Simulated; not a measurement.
# MgS2I3: what a guessed cell relaxes into, part 3 of 4

The task: take a trial cell of MgS2I3 to zero force and stress.

DFT PBE, scalar-relativistic, plane waves, PAW.

## (4) Final relaxation

The end of the coarse run is made exact in the group found at a tolerance of 0.06 Å and reduced to its primitive cell.

File input.yaml:

```yaml
crystal:
  lattice:
    - [3.9748459843, 0.0, 0.0]
    - [0.0, 3.9748459843, 0.0]
    - [0.0, 0.0, 12.705186185]
  atoms:
    - { symbol: Mg, position: [0.5, 0.5, 0.5] }
    - { symbol: S, position: [0.5, 0.5, 0.9183293411] }
    - { symbol: S, position: [0.5, 0.5, 0.0816706589] }
    - { symbol: I, position: [0.0, 0.0, 0.0] }
    - { symbol: I, position: [0.0, 0.0, 0.6422691132] }
    - { symbol: I, position: [0.0, 0.0, 0.3577308868] }
basis:
  ecutwfc: 420
kpoints:
  mp_grid: { grid: [10, 10, 4] }
hamiltonian:
  xc: pbe
scf:
  occupations: { method: gaussian, width: 0.1 }
output:
  forces: true
  stress: true
  eigenvalues: true
  write_density: true
  write_potential: true
  elf: true
  volumetric_format: npy
relax:
  adjacent_minimum: "off"
  f_tol: 0.01
  max_steps: 80
  cell: { stress_tol: 0.05 }
```

On the command line:

```
$ dft run input.yaml --threads 1 --pin off --max-ram 2048MiB --backend cpu --events-out ev --progress --plain --runs-dir out
```

The log of the run:

```text
Warning: RAYON_NUM_THREADS=1 ignored (pool sized by the plan → 1); use --threads N
[... 10 set-up lines as earlier in the session ...]
Crystal: 6 atoms, lattice volume = 200.734 Å³
Basis set: ecut = 420 eV, 3907 PW (Γ), exchange–correlation on 54×54×180 points (8 copies of the dense FFT grid, shifted against one another)
Bands: 44, of which v1, the nominal top of the filled ones, is band 37 counted from 1 (36 counted from 0)
[... 1 set-up line as earlier in the session ...]
Space group: P4/mmm (ITA 123), of the structure as read, at distance tolerance 5.9e-5 Å
k-points: 63 of 400
[... 10 set-up lines as earlier in the session ...]
SCF iter   1: F=—  HF=-26266.202465 eV  |F-HF|=—  |Δ(HF+E_count)|=         —  Δρ=5.74e-3  dr2=1.24e-1  ethr=1.77e-3  ⟨swp⟩=9.3  Hψ=12614  notcnv=0
preconditioner: auto → LDOS  [metal: Δε(μ)=0.004 eV  Ē_g=8.780 eV  σ=0.100 eV  W_gap=0.02  n_scr=48 (ndim 8)  ℏωp=15.5 eV  f_vac=0.130  D(μ)=2.09/eV (n_scr^D=4)  β→1.0]
SCF iter   2: F=—  HF=-26266.172746 eV  |F-HF|=—  |Δ(HF+E_count)|=   2.97e-2  Δρ=1.94e-3  dr2=1.11e-2  ethr=1.70e-4  ⟨swp⟩=2.0  Hψ=4463  notcnv=0  defer=65
SCF iter   3: F=—  HF=-26266.170964 eV  |F-HF|=—  |Δ(HF+E_count)|=   1.78e-3  Δρ=6.36e-4  dr2=2.10e-3  ethr=1.53e-5  ⟨swp⟩=2.0  Hψ=3762  notcnv=0  defer=65
SCF iter   4: F=—  HF=-26266.170693 eV  |F-HF|=—  |Δ(HF+E_count)|=   2.71e-4  Δρ=4.55e-4  dr2=1.07e-3  ethr=2.88e-6  ⟨swp⟩=2.0  Hψ=3689  notcnv=0  defer=65
SCF iter   5: F=—  HF=-26266.170415 eV  |F-HF|=—  |Δ(HF+E_count)|=   2.77e-4  Δρ=1.16e-4  dr2=4.96e-5  ethr=1.47e-6  ⟨swp⟩=2.0  Hψ=3454  notcnv=0  defer=65
SCF iter   6: F=—  HF=-26266.170199 eV  |F-HF|=—  |Δ(HF+E_count)|=   2.16e-4  Δρ=2.47e-5  dr2=1.38e-6  ethr=6.80e-8  ⟨swp⟩=2.0  Hψ=3681  notcnv=0  defer=65
SCF iter   7: F=-26266.170200 eV  HF=-26266.170200 eV  |F-HF|=2.98e-10  |Δ(HF+E_count)|=   4.02e-7  Δρ=5.34e-6  dr2=6.39e-8  ethr=1.37e-10  ⟨swp⟩=14.6  Hψ=21635  notcnv=0
SCF 1 converged in 7 iterations: F = -26266.170200 eV  dr2 = 6.39e-8
relax step   1: F+E_penalty+E_count = -26266.17019965 eV  Δ(F+E_penalty+E_count) = +0.000e0 eV  max|allowed force component| = 2.501e-1 eV/Å  Δτ_max = 0.0000 Å  P = -0.064 GPa  Ω = 200.734 Å³  (7 SCF iters, dr2 threshold 1.00e-7 eV, accepted)
Crystal: 6 atoms, lattice volume = 202.319 Å³
Basis set: ecut = 420 eV, 3971 PW (Γ), exchange–correlation on 54×54×180 points (8 copies of the dense FFT grid, shifted against one another)
[... 2 set-up lines as earlier in the session ...]
iter 1 solved again at ethr=1.18e-5 eV; its pass at ethr=3.10e-3 eV (dr2=8.62e-3 eV) is discarded
SCF iter   1: F=—  HF=-26266.173827 eV  |F-HF|=—  |Δ(HF+E_count)|=         —  Δρ=7.26e-4  dr2=9.32e-3  ethr=1.18e-5  ⟨swp⟩=2.1  Hψ=13154  notcnv=0
preconditioner: auto → LDOS  [metal: Δε(μ)=0.038 eV  Ē_g=8.795 eV  σ=0.100 eV  W_gap=0.21  n_scr=48 (ndim 8)  ℏωp=15.4 eV  f_vac=0.139  D(μ)=1.88/eV (n_scr^D=4)  β→1.0]
SCF iter   2: F=—  HF=-26266.173517 eV  |F-HF|=—  |Δ(HF+E_count)|=   3.10e-4  Δρ=5.97e-4  dr2=3.15e-3  ethr=1.18e-5  ⟨swp⟩=3.0  Hψ=5100  notcnv=0
SCF iter   3: F=—  HF=-26266.172915 eV  |F-HF|=—  |Δ(HF+E_count)|=   6.02e-4  Δρ=1.11e-4  dr2=3.92e-5  ethr=4.32e-6  ⟨swp⟩=2.0  Hψ=4358  notcnv=0
SCF iter   4: F=—  HF=-26266.172743 eV  |F-HF|=—  |Δ(HF+E_count)|=   1.72e-4  Δρ=3.58e-5  dr2=5.16e-6  ethr=5.38e-8  ⟨swp⟩=2.0  Hψ=4697  notcnv=0
SCF iter   5: F=-26266.172742 eV  HF=-26266.172742 eV  |F-HF|=3.03e-7  |Δ(HF+E_count)|=   9.36e-7  Δρ=1.22e-5  dr2=5.02e-7  ethr=8.22e-10  ⟨swp⟩=10.9  Hψ=20992  notcnv=0
SCF 2 converged in 5 iterations: F = -26266.172742 eV  dr2 = 5.02e-7
relax step   2: F+E_penalty+E_count = -26266.17274200 eV  Δ(F+E_penalty+E_count) = -2.542e-3 eV  max|allowed force component| = 6.370e-2 eV/Å  Δτ_max = 0.0181 Å  P = +0.013 GPa  Ω = 202.319 Å³  energy of the carried Pulay correction = -1.146e-4 eV  (5 SCF iters, dr2 threshold 6.00e-7 eV, accepted)
Crystal: 6 atoms, lattice volume = 203.049 Å³
iter 1 solved again at ethr=1.21e-6 eV; its pass at ethr=3.10e-3 eV (dr2=8.87e-4 eV) is discarded
SCF iter   1: F=—  HF=-26266.173765 eV  |F-HF|=—  |Δ(HF+E_count)|=         —  Δρ=3.62e-4  dr2=9.61e-4  ethr=1.21e-6  ⟨swp⟩=2.8  Hψ=12988  notcnv=0
preconditioner: auto → LDOS  [metal: Δε(μ)=0.103 eV  Ē_g=8.797 eV  σ=0.100 eV  W_gap=0.45  n_scr=48 (ndim 8)  ℏωp=15.4 eV  f_vac=0.141  D(μ)=1.88/eV (n_scr^D=4)  β→1.0]
SCF iter   2: F=—  HF=-26266.173719 eV  |F-HF|=—  |Δ(HF+E_count)|=   4.65e-5  Δρ=2.01e-4  dr2=2.02e-4  ethr=1.21e-6  ⟨swp⟩=2.0  Hψ=3624  notcnv=0
SCF iter   3: F=—  HF=-26266.173547 eV  |F-HF|=—  |Δ(HF+E_count)|=   1.72e-4  Δρ=6.64e-5  dr2=1.64e-5  ethr=2.76e-7  ⟨swp⟩=2.1  Hψ=3968  notcnv=0
SCF iter   4: F=—  HF=-26266.173543 eV  |F-HF|=—  |Δ(HF+E_count)|=   3.73e-6  Δρ=1.88e-5  dr2=1.18e-6  ethr=2.25e-8  ⟨swp⟩=2.0  Hψ=4736  notcnv=0
SCF iter   5: F=-26266.173543 eV  HF=-26266.173543 eV  |F-HF|=7.31e-9  |Δ(HF+E_count)|=   2.28e-7  Δρ=5.21e-6  dr2=8.23e-8  ethr=3.47e-10  ⟨swp⟩=12.1  Hψ=19839  notcnv=0
SCF 3 converged in 5 iterations: F = -26266.173543 eV  dr2 = 8.23e-8
relax step   3: F+E_penalty+E_count = -26266.17354261 eV  Δ(F+E_penalty+E_count) = -8.006e-4 eV  max|allowed force component| = 3.514e-2 eV/Å  Δτ_max = 0.0074 Å  P = +0.061 GPa  Ω = 203.049 Å³  energy of the carried Pulay correction = -1.670e-4 eV  (5 SCF iters, dr2 threshold 2.54e-7 eV, accepted)
Crystal: 6 atoms, lattice volume = 204.121 Å³
Basis set: ecut = 420 eV, 3995 PW (Γ), exchange–correlation on 54×54×180 points (8 copies of the dense FFT grid, shifted against one another)
iter 1 solved again at ethr=3.17e-6 eV; its pass at ethr=3.10e-3 eV (dr2=2.31e-3 eV) is discarded
SCF iter   1: F=—  HF=-26266.174221 eV  |F-HF|=—  |Δ(HF+E_count)|=         —  Δρ=4.05e-4  dr2=2.48e-3  ethr=3.17e-6  ⟨swp⟩=2.3  Hψ=13067  notcnv=0
preconditioner: auto → LDOS  [metal: Δε(μ)=0.023 eV  Ē_g=8.791 eV  σ=0.100 eV  W_gap=0.13  n_scr=48 (ndim 8)  ℏωp=15.4 eV  f_vac=0.146  D(μ)=1.85/eV (n_scr^D=4)  β→1.0]
SCF iter   2: F=—  HF=-26266.174109 eV  |F-HF|=—  |Δ(HF+E_count)|=   1.12e-4  Δρ=2.89e-4  dr2=6.15e-4  ethr=3.17e-6  ⟨swp⟩=2.0  Hψ=3672  notcnv=0
SCF iter   3: F=—  HF=-26266.174000 eV  |F-HF|=—  |Δ(HF+E_count)|=   1.09e-4  Δρ=9.21e-5  dr2=4.16e-5  ethr=8.42e-7  ⟨swp⟩=2.0  Hψ=4636  notcnv=0
SCF iter   4: F=—  HF=-26266.173888 eV  |F-HF|=—  |Δ(HF+E_count)|=   1.12e-4  Δρ=2.04e-5  dr2=1.50e-6  ethr=5.70e-8  ⟨swp⟩=2.0  Hψ=4613  notcnv=0
SCF iter   5: F=—  HF=-26266.173887 eV  |F-HF|=—  |Δ(HF+E_count)|=   2.17e-7  Δρ=6.59e-6  dr2=1.62e-7  ethr=2.06e-9  ⟨swp⟩=2.0  Hψ=3635  notcnv=0
SCF iter   6: F=-26266.173887 eV  HF=-26266.173887 eV  |F-HF|=6.00e-9  |Δ(HF+E_count)|=   3.23e-8  Δρ=2.02e-6  dr2=1.87e-8  ethr=1.06e-10  ⟨swp⟩=10.5  Hψ=17469  notcnv=0
SCF 4 converged in 6 iterations: F = -26266.173887 eV  dr2 = 1.87e-8
relax step   4: F+E_penalty+E_count = -26266.17388748 eV  Δ(F+E_penalty+E_count) = -3.449e-4 eV  max|allowed force component| = 4.200e-2 eV/Å  Δτ_max = 0.0070 Å  P = +0.044 GPa  Ω = 204.121 Å³  energy of the carried Pulay correction = -2.437e-4 eV  (6 SCF iters, dr2 threshold 7.72e-8 eV, accepted)
Crystal: 6 atoms, lattice volume = 205.659 Å³
Basis set: ecut = 420 eV, 4043 PW (Γ), exchange–correlation on 54×54×180 points (8 copies of the dense FFT grid, shifted against one another)
iter 1 solved again at ethr=6.29e-6 eV; its pass at ethr=3.10e-3 eV (dr2=4.59e-3 eV) is discarded
SCF iter   1: F=—  HF=-26266.174724 eV  |F-HF|=—  |Δ(HF+E_count)|=         —  Δρ=6.07e-4  dr2=4.63e-3  ethr=6.29e-6  ⟨swp⟩=2.0  Hψ=14577  notcnv=0
preconditioner: auto → LDOS  [metal: Δε(μ)=0.034 eV  Ē_g=8.787 eV  σ=0.100 eV  W_gap=0.19  n_scr=48 (ndim 8)  ℏωp=15.3 eV  f_vac=0.153  D(μ)=1.85/eV (n_scr^D=4)  β→1.0]
SCF iter   2: F=—  HF=-26266.174537 eV  |F-HF|=—  |Δ(HF+E_count)|=   1.87e-4  Δρ=4.15e-4  dr2=1.33e-3  ethr=6.29e-6  ⟨swp⟩=2.0  Hψ=3460  notcnv=0
SCF iter   3: F=—  HF=-26266.174313 eV  |F-HF|=—  |Δ(HF+E_count)|=   2.24e-4  Δρ=1.46e-4  dr2=1.27e-4  ethr=1.82e-6  ⟨swp⟩=2.0  Hψ=4577  notcnv=0
SCF iter   4: F=—  HF=-26266.174285 eV  |F-HF|=—  |Δ(HF+E_count)|=   2.81e-5  Δρ=2.83e-5  dr2=2.68e-6  ethr=1.74e-7  ⟨swp⟩=2.0  Hψ=4358  notcnv=0
SCF iter   5: F=—  HF=-26266.174212 eV  |F-HF|=—  |Δ(HF+E_count)|=   7.35e-5  Δρ=9.01e-6  dr2=3.24e-7  ethr=3.67e-9  ⟨swp⟩=2.0  Hψ=3635  notcnv=0
SCF iter   6: F=-26266.174212 eV  HF=-26266.174212 eV  |F-HF|=2.03e-8  |Δ(HF+E_count)|=   5.64e-8  Δρ=2.83e-6  dr2=4.10e-8  ethr=1.51e-10  ⟨swp⟩=11.7  Hψ=18515  notcnv=0
SCF 5 converged in 6 iterations: F = -26266.174212 eV  dr2 = 4.10e-8
relax step   5: F+E_penalty+E_count = -26266.17421189 eV  Δ(F+E_penalty+E_count) = -3.244e-4 eV  max|allowed force component| = 3.120e-3 eV/Å  Δτ_max = 0.0145 Å  P = +0.026 GPa  Ω = 205.659 Å³  energy of the carried Pulay correction = -3.531e-4 eV  (6 SCF iters, dr2 threshold 1.10e-7 eV, accepted)
Crystal: 6 atoms, lattice volume = 206.764 Å³
Basis set: ecut = 420 eV, 4059 PW (Γ), exchange–correlation on 54×54×180 points (8 copies of the dense FFT grid, shifted against one another)
iter 1 solved again at ethr=3.62e-6 eV; its pass at ethr=3.10e-3 eV (dr2=2.64e-3 eV) is discarded
SCF iter   1: F=—  HF=-26266.174546 eV  |F-HF|=—  |Δ(HF+E_count)|=         —  Δρ=4.10e-4  dr2=2.83e-3  ethr=3.62e-6  ⟨swp⟩=2.1  Hψ=13057  notcnv=0
preconditioner: auto → LDOS  [metal: Δε(μ)=0.029 eV  Ē_g=8.782 eV  σ=0.100 eV  W_gap=0.16  n_scr=48 (ndim 8)  ℏωp=15.3 eV  f_vac=0.157  D(μ)=1.86/eV (n_scr^D=4)  β→1.0]
SCF iter   2: F=—  HF=-26266.174425 eV  |F-HF|=—  |Δ(HF+E_count)|=   1.21e-4  Δρ=3.09e-4  dr2=7.43e-4  ethr=3.62e-6  ⟨swp⟩=2.0  Hψ=3680  notcnv=0
SCF iter   3: F=—  HF=-26266.174293 eV  |F-HF|=—  |Δ(HF+E_count)|=   1.32e-4  Δρ=8.23e-5  dr2=3.03e-5  ethr=1.02e-6  ⟨swp⟩=2.0  Hψ=4668  notcnv=0
SCF iter   4: F=—  HF=-26266.174151 eV  |F-HF|=—  |Δ(HF+E_count)|=   1.42e-4  Δρ=1.95e-5  dr2=1.48e-6  ethr=4.15e-8  ⟨swp⟩=2.0  Hψ=4696  notcnv=0
SCF iter   5: F=—  HF=-26266.174223 eV  |F-HF|=—  |Δ(HF+E_count)|=   7.17e-5  Δρ=6.53e-6  dr2=1.67e-7  ethr=2.02e-9  ⟨swp⟩=2.0  Hψ=3626  notcnv=0
SCF iter   6: F=—  HF=-26266.174223 eV  |F-HF|=—  |Δ(HF+E_count)|=   2.11e-8  Δρ=2.00e-6  dr2=1.95e-8  ethr=2.29e-10  ⟨swp⟩=2.0  Hψ=3496  notcnv=0
SCF iter   7: F=—  HF=-26266.174223 eV  |F-HF|=—  |Δ(HF+E_count)|=   2.81e-9  Δρ=3.15e-7  dr2=3.65e-10  ethr=2.68e-11  ⟨swp⟩=2.0  Hψ=3657  notcnv=0
SCF iter   8: F=-26266.174223 eV  HF=-26266.174223 eV  |F-HF|=0.00e0  |Δ(HF+E_count)|=  1.75e-10  Δρ=5.35e-8  dr2=7.48e-12  ethr=1.00e-12  ⟨swp⟩=8.1  Hψ=14409  notcnv=0
SCF 6 converged in 8 iterations: F = -26266.174223 eV  dr2 = 7.48e-12
relax step   6: F+E_penalty+E_count = -26266.17422295 eV  Δ(F+E_penalty+E_count) = -1.105e-5 eV  max|allowed force component| = 2.696e-3 eV/Å  Δτ_max = 0.0082 Å  P = +0.009 GPa  Ω = 206.764 Å³  energy of the carried Pulay correction = -4.311e-4 eV  (8 SCF iters, accepted)
[... 1 set-up line as earlier in the session ...]
iter 1 solved again at ethr=4.93e-7 eV; its pass at ethr=3.10e-3 eV (dr2=3.60e-4 eV) is discarded
SCF iter   1: F=—  HF=-26266.152009 eV  |F-HF|=—  |Δ(HF+E_count)|=         —  Δρ=5.22e-4  dr2=2.03e-5  ethr=4.93e-7  ⟨swp⟩=3.2  Hψ=18985  notcnv=0
preconditioner: auto → LDOS  [metal: Δε(μ)=0.110 eV  Ē_g=8.781 eV  σ=0.100 eV  W_gap=0.49  n_scr=48 (ndim 8)  ℏωp=15.3 eV  f_vac=0.157  D(μ)=1.88/eV (n_scr^D=4)  β→1.0]
SCF iter   2: F=—  HF=-26266.174566 eV  |F-HF|=—  |Δ(HF+E_count)|=   2.26e-2  Δρ=4.67e-5  dr2=1.53e-5  ethr=2.77e-8  ⟨swp⟩=2.8  Hψ=4011  notcnv=0
SCF iter   3: F=—  HF=-26266.174478 eV  |F-HF|=—  |Δ(HF+E_count)|=   8.81e-5  Δρ=3.53e-5  dr2=2.97e-6  ethr=2.09e-8  ⟨swp⟩=2.1  Hψ=3999  notcnv=0
SCF iter   4: F=—  HF=-26266.174608 eV  |F-HF|=—  |Δ(HF+E_count)|=   1.30e-4  Δρ=1.76e-5  dr2=4.35e-7  ethr=4.07e-9  ⟨swp⟩=2.0  Hψ=4474  notcnv=0
SCF iter   5: F=—  HF=-26266.174631 eV  |F-HF|=—  |Δ(HF+E_count)|=   2.28e-5  Δρ=5.20e-6  dr2=1.17e-7  ethr=5.96e-10  ⟨swp⟩=2.0  Hψ=4679  notcnv=0
SCF iter   6: F=—  HF=-26266.174632 eV  |F-HF|=—  |Δ(HF+E_count)|=   9.77e-7  Δρ=1.22e-6  dr2=4.61e-9  ethr=1.61e-10  ⟨swp⟩=2.0  Hψ=3640  notcnv=0
SCF iter   7: F=—  HF=-26266.174632 eV  |F-HF|=—  |Δ(HF+E_count)|=   6.82e-8  Δρ=1.58e-7  dr2=1.00e-10  ethr=6.31e-12  ⟨swp⟩=2.0  Hψ=4360  notcnv=0
SCF iter   8: F=-26266.174632 eV  HF=-26266.174632 eV  |F-HF|=7.28e-12  |Δ(HF+E_count)|=  7.86e-10  Δρ=4.81e-8  dr2=1.77e-11  ethr=1.00e-12  ⟨swp⟩=8.6  Hψ=13938  notcnv=0
SCF 7 converged in 8 iterations: F = -26266.174632 eV  dr2 = 1.77e-11
relax step   7: F+E_penalty+E_count = -26266.17463209 eV  Δ(F+E_penalty+E_count) = -4.091e-4 eV  max|allowed force component| = 2.693e-3 eV/Å  Δτ_max = 0.0000 Å  P = +0.008 GPa  Ω = 206.764 Å³  stress off target by 1.39e-2 GPa  SCF on the basis re-selected at this cell (its energy is not comparable with the rows above)  (8 SCF iters)
basis re-selected at this cell: Δ(F+E_penalty+E_count) = -4.091e-4 eV, ΔP = -0.001 GPa vs the last step (what re-selecting the basis moved, of the pressure what is left beyond the Pulay correction that the steps carried, after the strain that the cell walked since its last selection, with what the two solves' SCF thresholds leave and, on support functions, any second-order correction that the steps lacked; it is no measure of the basis error at this ecutwfc). This SCF's stress stands 1.39e-2 GPa from its target on what of the cell is left free (relax.cell.stress_tol is 5.00e-2 GPa) and its largest allowed force component is 2.69e-3 eV/Å (relax.f_tol is 1.00e-2 eV/Å): within both
SCF converged after 8 iterations
Free energy (F): -26266.174632 eV
Harris-Foulkes:  -26266.174632 eV  (|F-HF|=7.28e-12)
Internal energy: -26266.165220 eV  (E = F + TS)
E sigma→0 (E₀):  -26266.169926 eV
Entropy (-TS):   -0.009412 eV (-1.569 meV/atom)
Fermi energy:    5.074675 eV
--- Per-component energies (eV) ---
  E_band       = -1609.630338
  E_kinetic    = 851.584702
  E_local      = -9025.231995  (includes V_loc(G=0)·N_el)
  E_nonlocal   = -121.773351
  E_hartree    = 4281.809336
  E_xc         = -604.333897
  E_vxc        = -593.844121  (∫ρ·V_xc dr)
  E_paw        = -15939.179795  (= ΣΔE_a)
  E_vpaw       = -1283.984223  (= ΣTr[D̂ρ^β])
  E_aug_tail   = -0.000041  (compensation charges beyond the density's cutoff)
  E_ewald      = -5709.040178
  E_smearing   = -0.009412  (= −TS)
  E_closure    = 0.000000  (closes the sum)
  Σ components = -26266.174632   (vs F -26266.174632, Δ=0.00e0)
--- Forces (eV/Å), atoms counted from 1 ---
  atom   1  Mg    -0.00000000    -0.00000000     0.00000000
  atom   2  S      0.00000000     0.00000000    -0.00216312
  atom   3  S      0.00000000     0.00000000     0.00216312
  atom   4  I      0.00000000     0.00000000     0.00000000
  atom   5  I     -0.00000000     0.00000000     0.00269350
  atom   6  I     -0.00000000     0.00000000    -0.00269350
  max |Σ_I F_I| component: 4.34e-19 eV/Å
--- Stress (GPa, compression-positive) ---
        0.005296       0.000000       0.000000
        0.000000       0.005296       0.000000
        0.000000       0.000000       0.013940
  P = ⅓ Tr σ = 0.0082 GPa (0.082 kbar)
--- Band table (eV; the first three rows and the last of 63) ---
  k-point 0: bands = ["-72.7584", "-40.9921", "-40.9891", "-40.9864", "-40.9801", "-40.9801", "-39.7012", "-39.7011", "-39.6996", "-39.6996", "-39.6639", "-39.6639", "-39.6630", "-39.6630", "-39.6546", "-39.6514", "-39.5142", "-39.5089", "-39.5089", "-11.2564", "-7.8404", "-7.3811", "-6.9095", "-6.0280", "-0.0651", "-0.0651", "0.1267", "0.8611", "2.6906", "3.3939", "3.3939", "3.4035", "3.9106", "3.9106", "4.4416", "4.4416", "5.7380", "5.9117", "5.9117", "7.3764", "8.3836", "8.5755", "9.2414", "10.4204"]
  k-point 1: bands = ["-72.7584", "-40.9921", "-40.9891", "-40.9864", "-40.9801", "-40.9801", "-39.7012", "-39.7012", "-39.6996", "-39.6996", "-39.6639", "-39.6639", "-39.6630", "-39.6630", "-39.6546", "-39.6514", "-39.5142", "-39.5089", "-39.5089", "-11.2564", "-7.8410", "-7.3799", "-6.9095", "-6.0288", "-0.0651", "-0.0651", "0.1568", "0.8103", "2.7160", "3.3923", "3.3923", "3.4189", "3.9150", "3.9150", "4.4384", "4.4384", "5.6877", "5.9118", "5.9118", "7.4759", "8.3843", "8.4187", "9.2387", "10.6628"]
  k-point 2: bands = ["-72.7584", "-40.9921", "-40.9891", "-40.9864", "-40.9801", "-40.9801", "-39.7012", "-39.7012", "-39.6996", "-39.6996", "-39.6639", "-39.6639", "-39.6630", "-39.6630", "-39.6546", "-39.6514", "-39.5142", "-39.5089", "-39.5089", "-11.2564", "-7.8417", "-7.3787", "-6.9095", "-6.0296", "-0.0651", "-0.0651", "0.1914", "0.7557", "2.7399", "3.3907", "3.3907", "3.4356", "3.9194", "3.9194", "4.4352", "4.4352", "5.6387", "5.9119", "5.9119", "7.6034", "8.2432", "8.3849", "9.2360", "11.0346"]
  k-point 62: bands = ["-72.7584", "-40.9898", "-40.9883", "-40.9872", "-40.9804", "-40.9804", "-39.7004", "-39.7003", "-39.6989", "-39.6988", "-39.6643", "-39.6643", "-39.6633", "-39.6633", "-39.6538", "-39.6506", "-39.5139", "-39.5096", "-39.5096", "-10.0596", "-8.0012", "-7.1185", "-6.7438", "-5.5411", "-1.8482", "-1.8482", "0.5587", "1.2219", "1.2219", "2.0332", "2.0332", "2.1354", "2.5304", "3.2665", "3.2665", "4.2052", "4.8015", "6.6296", "6.6296", "7.5895", "7.9520", "8.2302", "8.2302", "11.3924"]
--- Relaxed structure (6 steps of the walk, 6 accepted, 1 SCFs on fresh bases) ---
  F+E_penalty+E_count = -26266.17463209 eV   max|allowed force component| = 2.693e-3 eV/Å   (the final SCF, on the basis selected at the relaxed cell)
  cell:  # Å, volume = 206.7642 Å³
    - [3.9812254533286904, -4.08573565492852e-36, 0.0]
    - [-4.08573565492852e-36, 3.9812254533286904, 0.0]
    - [0.0, 0.0, 13.044930397016675]
  atoms:
    - { symbol: Mg, position: [0.5, 0.5, 0.5] }
    - { symbol: S, position: [0.5, 0.5, 0.9211292133084844] }
    - { symbol: S, position: [0.5, 0.5, 0.07887078669151576] }
    - { symbol: I, position: [-1.9601992261298845e-34, 2.703396744115403e-35, 0.0] }
    - { symbol: I, position: [1.8762898289379716e-34, -8.35939483302896e-36, 0.6383437984046454] }
    - { symbol: I, position: [1.5734589217791865e-34, -1.195551185553953e-35, 0.36165620159535466] }
```

Run time: 3.1 min. Hardware: 1 thread of Intel Xeon Platinum 8488C (Sapphire Rapids), shared host; peak memory 0.76 GiB.

Relaxation path:

| step | E - E(step 1) (eV/cell) | largest force component (eV/Å) | pressure (GPa) | volume (Å³) |
| --- | --- | --- | --- | --- |
| 1 | 0.0000 | 0.2501 | -0.06 | 200.73 |
| 2 | -0.0025 | 0.0637 | 0.01 | 202.32 |
| 3 | -0.0033 | 0.0351 | 0.06 | 203.05 |
| 4 | -0.0037 | 0.0420 | 0.04 | 204.12 |
| 5 | -0.0040 | 0.0031 | 0.03 | 205.66 |
| 6 | -0.0040 | 0.0027 | 0.01 | 206.76 |
| 7 | -0.0044 | 0.0027 | 0.01 | 206.76 |

Step 1 is the start. Step 7 repeats the geometry before it on a plane-wave basis chosen anew for that cell, so its energy need not be comparable with the rows above.

|  | before | after | change |
| --- | --- | --- | --- |
| a (Å) | 3.975 | 3.981 | +0.2 % |
| b (Å) | 3.975 | 3.981 | +0.2 % |
| c (Å) | 12.705 | 13.045 | +2.7 % |
| volume (Å³/atom) | 33.46 | 34.46 | +3.0 % |
| shortest distance (Å) | 2.075 | 2.058 | -0.8 % |
| space group (0.01 Å) | P4/mmm | P4/mmm | same |

Forces and stress were held to the start's 16 operations: a distortion of lower symmetry was not tested.

Density in a lattice plane of the grid's cell (edges 3.98 and 13.04 Å, at 0.500 of the third edge), which holds Mg and S.

Ten even steps from '0' (0.01 e/Å³) to '9' (31.44 e/Å³):
```
00000000
00000000
00000000
00000000
00000000
00000000
00000000
00000000
00000000
00019100
00000000
00000000
00000000
00000000
00000000
00000000
00000000
00000000
00000000
00000000
```
Columns run along the first of these edges and rows up along the second, over one cell in 8 and 20 even steps from the bottom left corner. Atoms in the plane (fractional): Mg at (0.50, 0.50), S at (0.50, 0.92), S at (0.50, 0.08).

ELF in the same plane.

Ten even steps from '0' (0.00) to '9' (0.87):
```
01772771
03991993
01799971
00022200
00000000
00000000
00000000
01110111
01013101
00041400
01013101
01110111
00000000
00000000
00000000
00022200
01799971
03991993
01772771
00279720
```
Columns run along the first of these edges and rows up along the second, over one cell in 8 and 20 even steps from the bottom left corner. Atoms in the plane (fractional): Mg at (0.50, 0.50), S at (0.50, 0.92), S at (0.50, 0.08).

Both are smooth fields of the valence electrons: close to the nuclei they are not physical.

Outside the cores ELF peaks at 0.91 beside S, off the lines to its neighbours, 0.8 Å from S; 0.84 on the S–S line, 1.0 Å from S; 0.84 beside I, off the lines to its neighbours, 1.4 Å from I.

(Part 3 of 4 ends here.)
